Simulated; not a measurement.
# LiSi2Rh2: a trial structure relaxed, part 2 of 2

Where does LiSi2Rh2 go from the start given, CaSi2Ni2 type (I4/mmm, No. 139)?

DFT PBE, scalar-relativistic, plane waves, PAW.

### 4 Full relaxation

A COD entry behind a cell of this session may itself be a prediction, so a difference from it is no test against experiment.

The input, input.yaml:

```yaml
crystal:
  lattice:
    - [-2.0185256134, 2.0185256134, 4.8312742599]
    - [2.0185256134, -2.0185256134, 4.8312742599]
    - [2.0185256134, 2.0185256134, -4.8312742599]
  atoms:
    - { symbol: Li, position: [0.0, 0.0, 0.0] }
    - { symbol: Si, position: [0.3763716277, 0.3763716277, 0.0] }
    - { symbol: Si, position: [0.6236283723, 0.6236283723, 0.0] }
    - { symbol: Rh, position: [0.25, 0.75, 0.5] }
    - { symbol: Rh, position: [0.75, 0.25, 0.5] }
basis:
  ecutwfc: 420
kpoints:
  mp_grid: { grid: [14, 14, 14] }
hamiltonian:
  xc: pbe
scf:
  occupations: { method: gaussian, width: 0.1 }
output:
  forces: true
  stress: true
  eigenvalues: true
relax:
  adjacent_minimum: "off"
  f_tol: 0.01
  max_steps: 80
  cell: { stress_tol: 0.05 }
```

On the command line:

```sh
$ dft run input.yaml --threads 1 --pin off --max-ram 2560MiB --backend cpu --events-out ev --progress --plain --runs-dir out
```

The program printed:

```text
Warning: RAYON_NUM_THREADS=1 ignored (pool sized by the plan → 1); use --threads N
Engine: dft, aarch64-unknown-linux-gnu
Pseudopotentials: kind: paw
Pseudopotential: Li, paw, valence charge 3, recommended cutoff 420 eV (normal), Li.paw
Pseudopotential: Si, paw, valence charge 4, recommended cutoff 420 eV (normal), Si.paw
Pseudopotential: Rh, paw, valence charge 17, recommended cutoff 420 eV (normal), Rh.paw
Functional definition: PBE
  parameter kappa = 0.804
  parameter beta = 0.06672455060314922
  exchange = pbe_x(kappa = kappa, mu = beta*pi^2/3)
  correlation = pbe_c(beta = beta)
Crystal: 5 atoms, lattice volume = 78.739 Å³
Basis set: ecut = 420 eV, 1557 PW (Γ), exchange–correlation on 80×80×80 points (8 copies of the dense FFT grid, shifted against one another)
Bands: 28, of which v1, the nominal top of the filled ones, is band 23 counted from 1 (22 counted from 0)
Symmetry: 16 space group operations
Space group: I4/mmm (ITA 139), of the structure as read, at distance tolerance 4.3e-5 Å
k-points: 244 of 2744
Non-local potential: Li, projectors of the file, l = 0: 3, l = 1: 2, l = 2: 1
Non-local potential: Si, projectors of the file, l = 0: 2, l = 1: 2, l = 2: 2
Non-local potential: Rh, projectors of the file, l = 0: 3, l = 1: 2, l = 2: 2, l = 3: 1
PAW form: soft (Blöchl's): semilocal exchange-correlation on the pseudo side does not see the compensation charge
PAW one-centre angular grid: Li, 110 points (default); XC on 64 Gauss nodes
PAW one-centre angular grid: Si, 110 points (default); XC on 64 Gauss nodes
PAW one-centre angular grid: Rh, 590 points (default); XC on 64 Gauss nodes
Initial density: superposition of atomic densities (neutral atoms: chi_scale 0, normalization atom), corrected by the library's trained network
Initial wavefunctions: pseudopotential atomic-orbital guess
Functional: x = pbe(κ = 0.804, μ = 0.2195149727645171), c = pbe(β = 0.06672455060314922)
SCF iter   1: F=—  HF=-14285.632233 eV  |F-HF|=—  |Δ(HF+E_count)|=         —  Δρ=2.56e-3  dr2=5.68e-3  ethr=1.77e-3  ⟨swp⟩=5.5  Hψ=28912  notcnv=0
preconditioner: auto → Kerker (q_TF=auto, 2.485 Å⁻¹)  [metal: Δε(μ)=0.008 eV  Ē_g=6.996 eV  σ=0.100 eV  W_gap=0.05  n_scr=14 (ndim 8)  ℏωp=21.7 eV  f_vac=0.000  D(μ)=2.13/eV (n_scr^D=14)]
SCF iter   2: F=—  HF=-14285.633515 eV  |F-HF|=—  |Δ(HF+E_count)|=   1.28e-3  Δρ=1.43e-3  dr2=3.01e-3  ethr=1.26e-5  ⟨swp⟩=2.0  Hψ=9939  notcnv=0
SCF iter   3: F=—  HF=-14285.633161 eV  |F-HF|=—  |Δ(HF+E_count)|=   3.54e-4  Δρ=4.80e-4  dr2=2.21e-4  ethr=6.70e-6  ⟨swp⟩=2.0  Hψ=8993  notcnv=0
SCF iter   4: F=—  HF=-14285.633116 eV  |F-HF|=—  |Δ(HF+E_count)|=   4.51e-5  Δρ=1.68e-4  dr2=4.60e-5  ethr=4.91e-7  ⟨swp⟩=2.8  Hψ=11657  notcnv=0
SCF iter   5: F=—  HF=-14285.633105 eV  |F-HF|=—  |Δ(HF+E_count)|=   1.14e-5  Δρ=5.65e-5  dr2=4.39e-6  ethr=1.02e-7  ⟨swp⟩=2.1  Hψ=9278  notcnv=0
SCF iter   6: F=—  HF=-14285.633105 eV  |F-HF|=—  |Δ(HF+E_count)|=   4.14e-8  Δρ=1.60e-5  dr2=2.89e-7  ethr=9.76e-9  ⟨swp⟩=2.0  Hψ=9525  notcnv=0
SCF iter   7: F=-14285.633105 eV  HF=-14285.633105 eV  |F-HF|=4.32e-9  |Δ(HF+E_count)|=   1.40e-8  Δρ=5.10e-6  dr2=2.50e-8  ethr=2.22e-10  ⟨swp⟩=7.5  Hψ=27761  notcnv=0
SCF 1 converged in 7 iterations: F = -14285.633105 eV  dr2 = 2.50e-8
relax step   1: F+E_penalty+E_count = -14285.63310454 eV  Δ(F+E_penalty+E_count) = +0.000e0 eV  max|allowed force component| = 3.028e-2 eV/Å  Δτ_max = 0.0000 Å  P = -0.023 GPa  Ω = 78.739 Å³  (7 SCF iters, dr2 threshold 1.00e-7 eV, accepted)
Crystal: 5 atoms, lattice volume = 78.756 Å³
Basis set: ecut = 420 eV, 1573 PW (Γ), exchange–correlation on 80×80×80 points (8 copies of the dense FFT grid, shifted against one another)
Initial density: handed on by an earlier stage of this run
Initial wavefunctions: those handed on with the density
iter 1 solved again at ethr=2.76e-7 eV; its pass at ethr=3.10e-3 eV (dr2=1.24e-4 eV) is discarded
SCF iter   1: F=—  HF=-14285.633914 eV  |F-HF|=—  |Δ(HF+E_count)|=         —  Δρ=4.91e-4  dr2=8.39e-5  ethr=2.76e-7  ⟨swp⟩=3.0  Hψ=35860  notcnv=0
preconditioner: auto → Kerker (q_TF=auto, 2.485 Å⁻¹)  [metal: Δε(μ)=0.005 eV  Ē_g=7.008 eV  σ=0.100 eV  W_gap=0.03  n_scr=14 (ndim 8)  ℏωp=21.7 eV  f_vac=0.000  D(μ)=2.13/eV (n_scr^D=14)]
SCF iter   2: F=—  HF=-14285.633898 eV  |F-HF|=—  |Δ(HF+E_count)|=   1.56e-5  Δρ=2.52e-4  dr2=2.96e-5  ethr=1.86e-7  ⟨swp⟩=1.0  Hψ=6832  notcnv=0
SCF iter   3: F=—  HF=-14285.633891 eV  |F-HF|=—  |Δ(HF+E_count)|=   6.93e-6  Δρ=2.62e-5  dr2=8.96e-7  ethr=6.58e-8  ⟨swp⟩=2.2  Hψ=9906  notcnv=0
iter 4 did not close the SCF: its close was put off for the readings that it lacked (scf_convergence_deferred on its scf_iter line)
SCF iter   4: F=-14285.633891 eV  HF=-14285.633891 eV  |F-HF|=2.59e-8  |Δ(HF+E_count)|=   2.06e-7  Δρ=6.71e-6  dr2=5.09e-8  ethr=1.99e-9  ⟨swp⟩=2.0  Hψ=9762  notcnv=0
iter 5 did not close the SCF: its close was put off for the readings that it lacked (scf_convergence_deferred on its scf_iter line)
SCF iter   5: F=-14285.633891 eV  HF=-14285.633891 eV  |F-HF|=7.32e-9  |Δ(HF+E_count)|=   8.98e-9  Δρ=2.63e-6  dr2=1.33e-8  ethr=1.13e-10  ⟨swp⟩=2.6  Hψ=11777  notcnv=0
SCF iter   6: F=-14285.633891 eV  HF=-14285.633891 eV  |F-HF|=1.26e-10  |Δ(HF+E_count)|=   1.99e-9  Δρ=1.08e-6  dr2=6.82e-10  ethr=2.96e-11  ⟨swp⟩=1.6  Hψ=17626  notcnv=0
SCF 2 converged in 6 iterations: F = -14285.633891 eV  dr2 = 6.82e-10
relax step   2: F+E_penalty+E_count = -14285.63389112 eV  Δ(F+E_penalty+E_count) = -7.866e-4 eV  max|allowed force component| = 2.176e-2 eV/Å  Δτ_max = 0.0019 Å  P = -0.112 GPa  Ω = 78.756 Å³  energy of the carried Pulay correction = -6.025e-6 eV  (6 SCF iters, dr2 threshold 5.00e-7 eV, accepted)
Crystal: 5 atoms, lattice volume = 78.655 Å³
iter 1 solved again at ethr=1.99e-7 eV; its pass at ethr=3.10e-3 eV (dr2=8.96e-5 eV) is discarded
SCF iter   1: F=—  HF=-14285.634010 eV  |F-HF|=—  |Δ(HF+E_count)|=         —  Δρ=2.51e-4  dr2=9.54e-5  ethr=1.99e-7  ⟨swp⟩=2.7  Hψ=32662  notcnv=0
preconditioner: auto → Kerker (q_TF=auto, 2.486 Å⁻¹)  [metal: Δε(μ)=0.004 eV  Ē_g=7.014 eV  σ=0.100 eV  W_gap=0.02  n_scr=14 (ndim 8)  ℏωp=21.8 eV  f_vac=0.000  D(μ)=2.12/eV (n_scr^D=14)]
SCF iter   2: F=—  HF=-14285.634000 eV  |F-HF|=—  |Δ(HF+E_count)|=   1.02e-5  Δρ=1.21e-4  dr2=2.57e-5  ethr=1.99e-7  ⟨swp⟩=1.0  Hψ=6832  notcnv=0
SCF iter   3: F=—  HF=-14285.633990 eV  |F-HF|=—  |Δ(HF+E_count)|=   9.93e-6  Δρ=2.27e-5  dr2=1.24e-6  ethr=5.70e-8  ⟨swp⟩=1.8  Hψ=7461  notcnv=0
iter 4 did not close the SCF: its close was put off for the readings that it lacked (scf_convergence_deferred on its scf_iter line)
SCF iter   4: F=-14285.633990 eV  HF=-14285.633990 eV  |F-HF|=2.37e-8  |Δ(HF+E_count)|=   2.32e-7  Δρ=5.89e-6  dr2=4.45e-8  ethr=2.75e-9  ⟨swp⟩=2.0  Hψ=8919  notcnv=0
iter 5 did not close the SCF: its close was put off for the readings that it lacked (scf_convergence_deferred on its scf_iter line)
SCF iter   5: F=-14285.633990 eV  HF=-14285.633990 eV  |F-HF|=4.59e-9  |Δ(HF+E_count)|=   8.80e-9  Δρ=2.02e-6  dr2=7.38e-9  ethr=9.89e-11  ⟨swp⟩=2.1  Hψ=9804  notcnv=0
SCF iter   6: F=-14285.633990 eV  HF=-14285.633990 eV  |F-HF|=2.91e-10  |Δ(HF+E_count)|=   1.41e-9  Δρ=7.26e-7  dr2=6.27e-10  ethr=1.64e-11  ⟨swp⟩=2.0  Hψ=20389  notcnv=0
SCF 3 converged in 6 iterations: F = -14285.633990 eV  dr2 = 6.27e-10
relax step   3: F+E_penalty+E_count = -14285.63398982 eV  Δ(F+E_penalty+E_count) = -9.870e-5 eV  max|allowed force component| = 7.182e-4 eV/Å  Δτ_max = 0.0013 Å  P = +0.011 GPa  Ω = 78.655 Å³  energy of the carried Pulay correction = +2.950e-5 eV  (6 SCF iters, dr2 threshold 6.31e-8 eV, accepted)
Initial wavefunctions: pseudopotential atomic-orbital guess (no wavefunctions were taken with the density)
iter 1 solved again at ethr=3.35e-7 eV; its pass at ethr=3.10e-3 eV (dr2=1.51e-4 eV) is discarded
SCF iter   1: F=—  HF=-14285.633953 eV  |F-HF|=—  |Δ(HF+E_count)|=         —  Δρ=6.66e-5  dr2=7.91e-8  ethr=3.35e-7  ⟨swp⟩=3.0  Hψ=46041  notcnv=0
eigensolver tolerance schedule: the retry pair's looser diagonalisation over-reported the residual by 1906.75 of it (diagonalisation noise at 0.26 of the residual, at the tolerance the schedule requests for it); recorded, not acted on — ethr = c·dr2/N_el stays at c = 1.0e-1
preconditioner: auto → Kerker (q_TF=auto, 2.486 Å⁻¹)  [metal: Δε(μ)=0.004 eV  Ē_g=7.015 eV  σ=0.100 eV  W_gap=0.02  n_scr=14 (ndim 8)  ℏωp=21.8 eV  f_vac=0.000  D(μ)=2.12/eV (n_scr^D=14)]
SCF iter   2: F=—  HF=-14285.633971 eV  |F-HF|=—  |Δ(HF+E_count)|=   1.80e-5  Δρ=3.37e-5  dr2=1.98e-8  ethr=1.76e-10  ⟨swp⟩=2.1  Hψ=12209  notcnv=0
SCF iter   3: F=—  HF=-14285.633979 eV  |F-HF|=—  |Δ(HF+E_count)|=   7.35e-6  Δρ=7.22e-7  dr2=9.23e-11  ethr=4.41e-11  ⟨swp⟩=2.0  Hψ=9789  notcnv=0
iter 4 did not close the SCF: its close was put off for the readings that it lacked (scf_convergence_deferred on its scf_iter line)
SCF iter   4: F=-14285.633979 eV  HF=-14285.633979 eV  |F-HF|=0.00e0  |Δ(HF+E_count)|=   2.08e-9  Δρ=1.66e-7  dr2=2.28e-11  ethr=1.00e-12  ⟨swp⟩=1.0  Hψ=6834  notcnv=0
iter 5 did not close the SCF: its close was put off for the readings that it lacked (scf_convergence_deferred on its scf_iter line)
SCF iter   5: F=-14285.633979 eV  HF=-14285.633979 eV  |F-HF|=3.64e-12  |Δ(HF+E_count)|=  7.28e-12  Δρ=5.23e-8  dr2=4.38e-12  ethr=1.00e-12  ⟨swp⟩=1.0  Hψ=6832  notcnv=0
iter 6 did not close the SCF: its close was put off for the readings that it lacked (scf_convergence_deferred on its scf_iter line)
SCF iter   6: F=-14285.633979 eV  HF=-14285.633979 eV  |F-HF|=0.00e0  |Δ(HF+E_count)|=    0.00e0  Δρ=2.14e-8  dr2=8.13e-13  ethr=1.00e-12  ⟨swp⟩=1.0  Hψ=6832  notcnv=0
iter 7 did not close the SCF: its close was put off for the readings that it lacked (scf_convergence_deferred on its scf_iter line)
SCF iter   7: F=-14285.633979 eV  HF=-14285.633979 eV  |F-HF|=3.64e-12  |Δ(HF+E_count)|=  3.64e-12  Δρ=7.93e-9  dr2=5.30e-14  ethr=1.00e-12  ⟨swp⟩=1.0  Hψ=6832  notcnv=0
SCF iter   8: F=-14285.633979 eV  HF=-14285.633979 eV  |F-HF|=1.82e-12  |Δ(HF+E_count)|=  1.82e-12  Δρ=2.15e-9  dr2=4.08e-15  ethr=1.00e-12  ⟨swp⟩=1.3  Hψ=14845  notcnv=0
SCF 4 converged in 8 iterations: F = -14285.633979 eV  dr2 = 4.08e-15
relax step   4: F+E_penalty+E_count = -14285.63397873 eV  Δ(F+E_penalty+E_count) = +1.109e-5 eV  max|allowed force component| = 7.565e-4 eV/Å  Δτ_max = 0.0000 Å  P = +0.011 GPa  Ω = 78.655 Å³  stress off target by 1.35e-2 GPa  SCF on the basis re-selected at this cell (its energy is not comparable with the rows above)  (8 SCF iters)
basis re-selected at this cell: Δ(F+E_penalty+E_count) = +1.109e-5 eV, ΔP = -0.000 GPa vs the last step (what re-selecting the basis moved, of the pressure what is left beyond the Pulay correction that the steps carried, after the strain that the cell walked since its last selection, with what the two solves' SCF thresholds leave and, on support functions, any second-order correction that the steps lacked; it is no measure of the basis error at this ecutwfc). This SCF's stress stands 1.35e-2 GPa from its target on what of the cell is left free (relax.cell.stress_tol is 5.00e-2 GPa) and its largest allowed force component is 7.57e-4 eV/Å (relax.f_tol is 1.00e-2 eV/Å): within both
SCF converged after 8 iterations
Free energy (F): -14285.633979 eV
Harris-Foulkes:  -14285.633979 eV  (|F-HF|=1.82e-12)
Internal energy: -14285.623371 eV  (E = F + TS)
E sigma→0 (E₀):  -14285.628675 eV
Entropy (-TS):   -0.010608 eV (-2.122 meV/atom)
Fermi energy:    11.562596 eV
--- Per-component energies (eV) ---
  E_band       = -551.183950
  E_kinetic    = 1256.942649
  E_local      = -5797.913758  (includes V_loc(G=0)·N_el)
  E_nonlocal   = 727.291665
  E_hartree    = 2246.296485
  E_xc         = -567.853934
  E_vxc        = -668.328259  (∫ρ·V_xc dr)
  E_paw        = -8221.309874  (= ΣΔE_a)
  E_vpaw       = -561.771073  (= ΣTr[D̂ρ^β])
  E_aug_tail   = 0.001853  (compensation charges beyond the density's cutoff)
  E_ewald      = -3929.078457
  E_smearing   = -0.010608  (= −TS)
  E_closure    = 0.000000  (closes the sum)
  Σ components = -14285.633979   (vs F -14285.633979, Δ=0.00e0)
--- Forces (eV/Å), atoms counted from 1 ---
  atom   1  Li     0.00000000     0.00000000     0.00000000
  atom   2  Si    -0.00000000    -0.00000000    -0.00075650
  atom   3  Si     0.00000000     0.00000000     0.00075650
  atom   4  Rh    -0.00000000    -0.00000000     0.00000000
  atom   5  Rh     0.00000000     0.00000000     0.00000000
  max |Σ_I F_I| component: 1.73e-18 eV/Å
--- Stress (GPa, compression-positive) ---
        0.013501       0.000000      -0.000000
        0.000000       0.013501       0.000000
       -0.000000       0.000000       0.006711
  P = ⅓ Tr σ = 0.0112 GPa (0.112 kbar)
--- Band table (eV; the first three rows and the last of 244) ---
  k-point 0: bands = ["-67.0669", "-67.0316", "-35.1489", "-35.1489", "-34.9520", "-34.9520", "-34.8711", "-34.8337", "-34.8259", "0.9715", "3.8226", "5.7772", "6.8664", "6.8664", "6.9192", "8.6278", "9.1861", "9.1861", "9.9015", "10.3371", "10.4611", "11.6785", "12.3534", "12.3534", "14.1865", "14.1865", "15.6639", "15.7868"]
  k-point 1: bands = ["-67.0660", "-67.0325", "-35.1503", "-35.1383", "-34.9633", "-34.9511", "-34.8699", "-34.8336", "-34.8270", "1.0432", "3.8654", "5.8438", "6.7648", "6.9235", "7.0412", "8.3902", "9.1451", "9.4728", "9.8665", "10.2405", "10.4088", "11.1006", "12.1746", "12.6544", "13.6384", "14.1695", "15.9965", "16.3097"]
  k-point 2: bands = ["-67.0636", "-67.0349", "-35.1540", "-35.1086", "-34.9948", "-34.9484", "-34.8666", "-34.8335", "-34.8300", "1.2489", "3.9837", "6.0041", "6.6608", "7.0865", "7.2546", "8.0570", "8.9315", "9.7655", "9.9615", "9.9910", "10.2517", "10.3069", "11.7297", "12.7927", "12.8853", "14.0910", "16.5863", "17.4298"]
  k-point 243: bands = ["-67.0669", "-67.0316", "-35.1489", "-35.1489", "-34.9520", "-34.9520", "-34.8796", "-34.8257", "-34.8253", "2.1095", "2.2496", "5.6856", "6.9338", "7.2610", "7.2610", "8.0699", "8.8030", "8.8030", "9.5207", "10.3471", "11.1118", "11.1118", "11.6783", "13.0996", "16.2198", "16.2376", "16.8571", "17.5363"]
--- Relaxed structure (3 steps of the walk, 3 accepted, 1 SCFs on fresh bases) ---
  F+E_penalty+E_count = -14285.63397873 eV   max|allowed force component| = 7.565e-4 eV/Å   (the final SCF, on the basis selected at the relaxed cell)
  cell:  # Å, volume = 78.6553 Å³
    - [-2.0221870647282323, 2.0221870647282323, 4.808671556405823]
    - [2.0221870647282323, -2.0221870647282323, 4.808671556405823]
    - [2.0221870647282323, 2.0221870647282323, -4.808671556405823]
  atoms:
    - { symbol: Li, position: [8.976531773279582e-21, 8.976531773279492e-21, -9.004574293976377e-35] }
    - { symbol: Si, position: [0.3763150220516078, 0.3763150220516078, 2.9220141748665063e-35] }
    - { symbol: Si, position: [0.6236849779483923, 0.6236849779483923, 2.9220141748665063e-35] }
    - { symbol: Rh, position: [0.24999999999999994, 0.7500000000000001, 0.5000000000000001] }
    - { symbol: Rh, position: [0.7500000000000001, 0.24999999999999994, 0.5000000000000001] }
```

Wall time 2.2 min (1 thread of Arm Neoverse V1, shared host); peak memory 0.67 GiB.

Step by step:

```
step  energy from step 1 (eV/cell)  largest force component (eV/Å)  pressure (GPa)  volume (Å³)
   1                        0.0000                          0.0303           -0.02        78.74
   2                       -0.0008                          0.0218           -0.11        78.76
   3                       -0.0009                          0.0007            0.01        78.66
   4                       -0.0009                          0.0008            0.01        78.66
```

Step 1 is the start. Step 4 repeats the geometry before it on a plane-wave basis chosen anew for that cell, so its energy need not be comparable with the rows above.

Lengths and angles in the start's conventional setting:

|  | before | after | change |
| --- | --- | --- | --- |
| a (Å) | 4.037 | 4.044 | +0.2 % |
| b (Å) | 4.037 | 4.044 | +0.2 % |
| c (Å) | 9.663 | 9.617 | -0.5 % |
| volume (Å³/atom) | 15.75 | 15.73 | -0.1 % |
| shortest distance (Å) | 2.359 | 2.359 | 0.0 % |
| space group (0.01 Å) | I4/mmm | I4/mmm | same |

Forces and stress were held to the start's 16 operations: a distortion of lower symmetry was not tested.

### 5 Results

What follows sums up all 2 parts. Changes of volume or cell count from the first structure of part 1.

Formation energies count from the elements, computed with the same settings in runs not shown here.

| quantity | value |
| --- | --- |
| cell (conventional) | a = 4.044 Å, b = 4.044 Å, c = 9.617 Å, α = 90.00°, β = 90.00°, γ = 90.00° |
| space group | I4/mmm (No. 139) |
| volume | 15.73 Å³/atom |
| gap on the mesh | none (metal) |
| formation energy from the elements | -0.709 eV/atom |

The space group stayed I4/mmm, and from the first guess the volume went from 13.34 to 15.73 Å³/atom. With -0.71 eV/atom it lies under the elements, which doesn't yet make it stable against other compounds of them.
